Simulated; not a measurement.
# LiPd: response to strain

LiPd is deformed so: equal xx and yy strain of +1 %. What stress and forces result, by LAPW, PAW and all-electron datasets made for the crystal?

Computed with an electronic-structure code (DFT PBEsol, scalar-relativistic, unless a step's input says otherwise).

### 1 Starting point

Symmetry: P-6m2, No. 187, hexagonal system. The conventional cell has a = 2.767 Å, b = 2.767 Å, c = 4.149 Å, α = 90.00°, β = 90.00°, γ = 120.00°. Li (site symmetry -6m2) is surrounded by 6 Pd at 2.62 Å and 6 Li at 2.77 Å. Around Pd (site symmetry -6m2) lie 6 Li at 2.62 Å and 6 Pd at 2.77 Å.

Coordinates:

```
Li Pd
1.0
     2.76700    0.00000    0.00000
    -1.38350    2.39629    0.00000
     0.00000    0.00000    4.14900
Li Pd
1 1
Direct
  0.66667 0.33333 0.00000
  0.00000 0.00000 0.50000
```

Atoms are numbered in the order of the input: Li1, Pd2.

### 2 The deformed structure

Space group P-6m2 before, P-6m2 after.

### 3 Full-potential LAPW

input.yaml reads:

```yaml
crystal:
  lattice:
    - [2.7946689975, 0.0, 0.0]
    - [-1.3973344987, 2.420254347, 0.0]
    - [0.0, 0.0, 4.149]
  atoms:
    - { symbol: Li, position: [0.6666666667, 0.3333333333, 0.0] }
    - { symbol: Pd, position: [0.0, 0.0, 0.5] }
kpoints:
  mp_grid: { grid: [14, 14, 8] }
  band_path:
    path:
      - [0.0, 0.0, 0.0]
      - [0.5, 0.0, 0.0]
      - [0.3333333333, 0.3333333333, 0.0]
      - [0.0, 0.0, 0.0]
      - [0.0, 0.0, 0.5]
      - [0.5, 0.0, 0.5]
      - [0.3333333333, 0.3333333333, 0.5]
      - [0.0, 0.0, 0.5]
      - [0.5, 0.0, 0.5]
    npoints: 5
scf:
  occupations: { method: fermi_dirac, width: 0.05 }
hamiltonian:
  xc: pbesol
  pseudopotentials: { kind: all_electron, lapw: { basis_error: 0.00025 } }
output:
  forces: true
  stress: true
  eigenvalues: true
```

Run with:

```sh
$ dft run input.yaml --threads 1 --pin off --max-ram 3072MiB --backend cpu --events-out ev --progress --plain --runs-dir out
```

Output (excerpt; [...] marks lines left out):

```text
LAPW: plane waves up to 8.812 Å⁻¹, error target 2.5e-4 eV per atom; small_component_spin mean_spin; Li in spheres of 1.231 Å, 3 of its electrons in bands, Dirac shells []; Pd in spheres of 1.397 Å, 28 of its electrons in bands, Dirac shells []
[...]
Pseudopotentials: kind: all_electron
Pseudopotential: Li, LAPW, valence charge 3, Koelling and Harmon's equation, gaussian nucleus
Pseudopotential: Pd, LAPW, valence charge 28, Koelling and Harmon's equation, gaussian nucleus
Functional definition: PBEsol
[...]
Crystal: 2 atoms, lattice volume = 28.063 Å³
Basis set: ecut = 295.8759175758656 eV, 311 PW (Γ), exchange–correlation at level 2
Bands: 20, of which v1, the nominal top of the filled ones, is band 16 counted from 1 (15 counted from 0)
Symmetry: 12 space group operations
Space group: P-6m2 (ITA 187), of the structure as read, at distance tolerance 3.0e-5 Å
k-points: 120 of 1568 (time reversal used)
[...]
SCF iter   1: F=—  HF=-137447.141551 eV  |F-HF|=—  |Δ(HF+E_count)|=         —  Δρ=8.84e-2  dr2=5.06e0  ethr=1.63e-2  ⟨swp⟩=2.0  Hψ=15253  notcnv=0
[...]
the basis was enlarged: its passes take 954.5 KiB over the memory plan, 1 of 1 planned eigensolver slots
[...]
SCF iter   9: F=-137444.288985 eV  HF=-137444.288985 eV  |F-HF|=1.50e-8  |Δ(HF+E_count)|=   1.49e-7  Δρ=3.53e-6  dr2=1.09e-8  ethr=1.44e-9  ⟨swp⟩=2.0  Hψ=6572  notcnv=0
[...]
NSCF: frozen V_eff on 41 k-points
SCF converged after 9 iterations
Free energy (F): -137444.288985 eV
[...]
E sigma→0 (E₀):  -137444.287261 eV
Entropy (-TS):   -0.003448 eV (-1.724 meV/atom)
Fermi energy:    12.178525 eV
[...]
--- Forces (eV/Å), atoms counted from 1 ---
  atom   1  Li     0.00000000    -0.00000000     0.00000000
  atom   2  Pd     0.00000000     0.00000000     0.00000000
[...]
--- Stress (GPa, compression-positive) ---
       -4.839059       0.000000       0.000000
        0.000000      -4.839059       0.000000
        0.000000       0.000000      -1.380725
  P = ⅓ Tr σ = -3.6863 GPa (-36.863 kbar)
--- Band table (eV; the first three rows and the last of 120) ---
  k-point 0: bands = ["-312.1294", "-312.1066", "-312.1066", "-312.1028", "-312.1028", "-71.7383", "-37.4799", "-37.3589", "-37.3589", "-32.7301", "6.3537", "8.4250", "9.7129", "9.7129", "11.1521", "11.1521", "13.5109", "19.8308", "28.4086", "28.4086"]
[...]
```

It took 19 s on 1 thread of Intel Xeon 6975P-C (Granite Rapids), shared host; peak memory 0.49 GiB.

Read from it: pressure -3.69 GPa; no gap.

### 4 PAW on the default files

input.yaml reads:

```yaml
crystal:
  lattice:
    - [2.7946689975, 0.0, 0.0]
    - [-1.3973344987, 2.420254347, 0.0]
    - [0.0, 0.0, 4.149]
  atoms:
    - { symbol: Li, position: [0.6666666667, 0.3333333333, 0.0] }
    - { symbol: Pd, position: [0.0, 0.0, 0.5] }
kpoints:
  mp_grid: { grid: [14, 14, 8] }
scf:
  occupations: { method: fermi_dirac, width: 0.05 }
hamiltonian:
  xc: pbesol
  pseudopotentials: { kind: paw }
output:
  forces: true
  stress: true
  eigenvalues: true
  efg: { contact_densities: true }
```

Run with:

```sh
$ dft run input.yaml --threads 1 --pin off --max-ram 3072MiB --backend cpu --events-out ev --progress --plain --runs-dir out
```

Output (excerpt; [...] marks lines left out):

```text
Pd: output.efg is read without spin–orbit coupling, which moves field gradients at and beside such atoms by some per cent and up to a factor of two; PAW files take it under magnetization.noncollinear and magnetization.spin_orbit
[...]
Pseudopotentials: kind: paw
Pseudopotential: Li, paw, valence charge 3, recommended cutoff 420 eV (normal)
Pseudopotential: Pd, paw, valence charge 18, recommended cutoff 420 eV (normal)
[... 1 set-up line as earlier in the session ...]
[...]
Crystal: 2 atoms, lattice volume = 28.063 Å³
Basis set: ecut = 420 eV, 577 PW (Γ), exchange–correlation on 40×40×60 points (8 copies of the dense FFT grid, shifted against one another)
Bands: 15, of which v1, the nominal top of the filled ones, is band 11 counted from 1 (10 counted from 0)
[... 2 set-up lines as earlier in the session ...]
[...]
--- Forces (eV/Å), atoms counted from 1 ---
  atom   1  Li     0.00000000    -0.00000000     0.00000000
  atom   2  Pd    -0.00000000     0.00000000     0.00000000
[...]
--- Stress (GPa, compression-positive) ---
       -4.798133       0.000000       0.000000
        0.000000      -4.798133       0.000000
        0.000000       0.000000      -1.358877
  P = ⅓ Tr σ = -3.6517 GPa (-36.517 kbar)
--- PAW observables at the nuclei: V_zz in 10²¹ V/m², potentials from the cell's mean, atoms counted from 1 ---
  atom   1  Li V_zz =    -0.206107   η = 0.0000   by run symmetry: allowed
            electrostatic potential = -173.317303 V   contact ρ = 93.291028 e/Å³
  atom   2  Pd V_zz =    +9.220696   η = 0.0000   by run symmetry: allowed
            electrostatic potential = -7246.370642 V   contact ρ = 864360.071602 e/Å³
--- Band table (eV; the first three rows and the last of 120) ---
  k-point 0: bands = ["-72.5547", "-38.2923", "-38.1712", "-38.1712", "-33.5184", "5.5493", "7.6218", "8.9087", "8.9087", "10.3470", "10.3470", "12.7054", "19.0236", "27.6005", "27.6005"]
[...]
```

It took 2.7 s on 1 thread of Intel Xeon 6975P-C (Granite Rapids), shared host; peak memory 0.42 GiB.

This run gives: pressure -3.65 GPa; no gap; Vzz Li1 -0.21 (η = 0.00), Pd2 9.22 (η = 0.00) (10²¹ V/m²).

### 5 Datasets made for this crystal

input.yaml: that of step 4 with these lines changed.

```diff
@@ -14,3 +14,3 @@
   xc: pbesol
-  pseudopotentials: { kind: paw }
+  pseudopotentials: { kind: all_electron, datasets: crystal }
 output:
```

Run with:

```sh
$ dft run input.yaml --threads 1 --pin off --max-ram 3072MiB --backend cpu --events-out ev --progress --plain --runs-dir out
```

Output (excerpt; [...] marks lines left out):

```text
[...]
Pd: output.efg is read without spin–orbit coupling, which moves field gradients at and beside such atoms by some per cent and up to a factor of two; PAW files take it under magnetization.noncollinear and magnetization.spin_orbit
[...]
[... 1 set-up line as earlier in the session ...]
Pseudopotential: Li, paw, valence charge 3, recommended cutoff 260 eV (normal), Koelling and Harmon's equation, gaussian nucleus
Pseudopotential: Pd, paw, valence charge 18, recommended cutoff 260 eV (normal), Koelling and Harmon's equation, gaussian nucleus
[... 1 set-up line as earlier in the session ...]
[...]
Crystal: 2 atoms, lattice volume = 28.063 Å³
Basis set: ecut = 260 eV, 287 PW (Γ), exchange–correlation on 30×30×48 points (8 copies of the dense FFT grid, shifted against one another)
Bands: 15, of which v1, the nominal top of the filled ones, is band 11 counted from 1 (10 counted from 0)
[... 1 set-up line as earlier in the session ...]
[...]
--- Forces (eV/Å), atoms counted from 1 ---
  atom   1  Li     0.00000000    -0.00000000     0.00000000
  atom   2  Pd    -0.00000000     0.00000000     0.00000000
[...]
--- Stress (GPa, compression-positive) ---
       -4.839288       0.000000       0.000000
        0.000000      -4.839288       0.000000
        0.000000       0.000000      -1.381717
  P = ⅓ Tr σ = -3.6868 GPa (-36.868 kbar)
--- PAW observables at the nuclei: V_zz in 10²¹ V/m², potentials from the cell's mean, atoms counted from 1 ---
  atom   1  Li V_zz =    -0.184637   η = 0.0000   by run symmetry: allowed
            electrostatic potential = -173.093565 V   contact ρ = 93.297601 e/Å³
  atom   2  Pd V_zz =    +8.905628   η = 0.0000   by run symmetry: allowed
            electrostatic potential = -7244.570247 V   contact ρ = 864361.992573 e/Å³
--- Band table (eV; the first three rows and the last of 120) ---
  k-point 0: bands = ["-71.7384", "-37.4799", "-37.3590", "-37.3590", "-32.7300", "6.3537", "8.4251", "9.7128", "9.7128", "11.1520", "11.1520", "13.5109", "19.8309"]
[...]
```

Wall time 10 s (1 thread of Intel Xeon 6975P-C (Granite Rapids), shared host); peak memory 0.65 GiB.

This run gives: pressure -3.69 GPa; no gap; Vzz Li1 -0.18 (η = 0.00), Pd2 8.91 (η = 0.00) (10²¹ V/m²).

### 6 Side by side

Stress (GPa, compression positive):

```csv
method,xx,yy,zz,yz,xz,xy
LAPW,-4.84,-4.84,-1.38,0.00,0.00,0.00
PAW,-4.80,-4.80,-1.36,0.00,0.00,0.00
crystal datasets,-4.84,-4.84,-1.38,0.00,0.00,0.00
```

| method | pressure (GPa) | Vzz Li1 (10²¹ V/m²) | Vzz Pd2 (10²¹ V/m²) | SCF cycles, all passes |
| --- | --- | --- | --- | --- |
| LAPW | -3.69 | – | – | 9 |
| PAW | -3.65 | -0.21 | 9.22 | 6 |
| crystal datasets | -3.69 | -0.18 | 8.91 | 10 |

### 7 Results

| quantity | value |
| --- | --- |
| pressure | LAPW -3.69, PAW -3.65, crystal datasets -3.69 GPa |
| largest shear or deviatoric stress (LAPW) | 2.31 GPa |

The largest part of the stress beyond the pressure is 2.31 GPa in size, in the zz component; the atoms are carried along and not relaxed. No run of the undeformed cell stands beside it, so the pressure holds what the given cell had before the change. PAW: stress within 0.04 GPa of LAPW. Crystal datasets: stress within 0.01 GPa of LAPW.
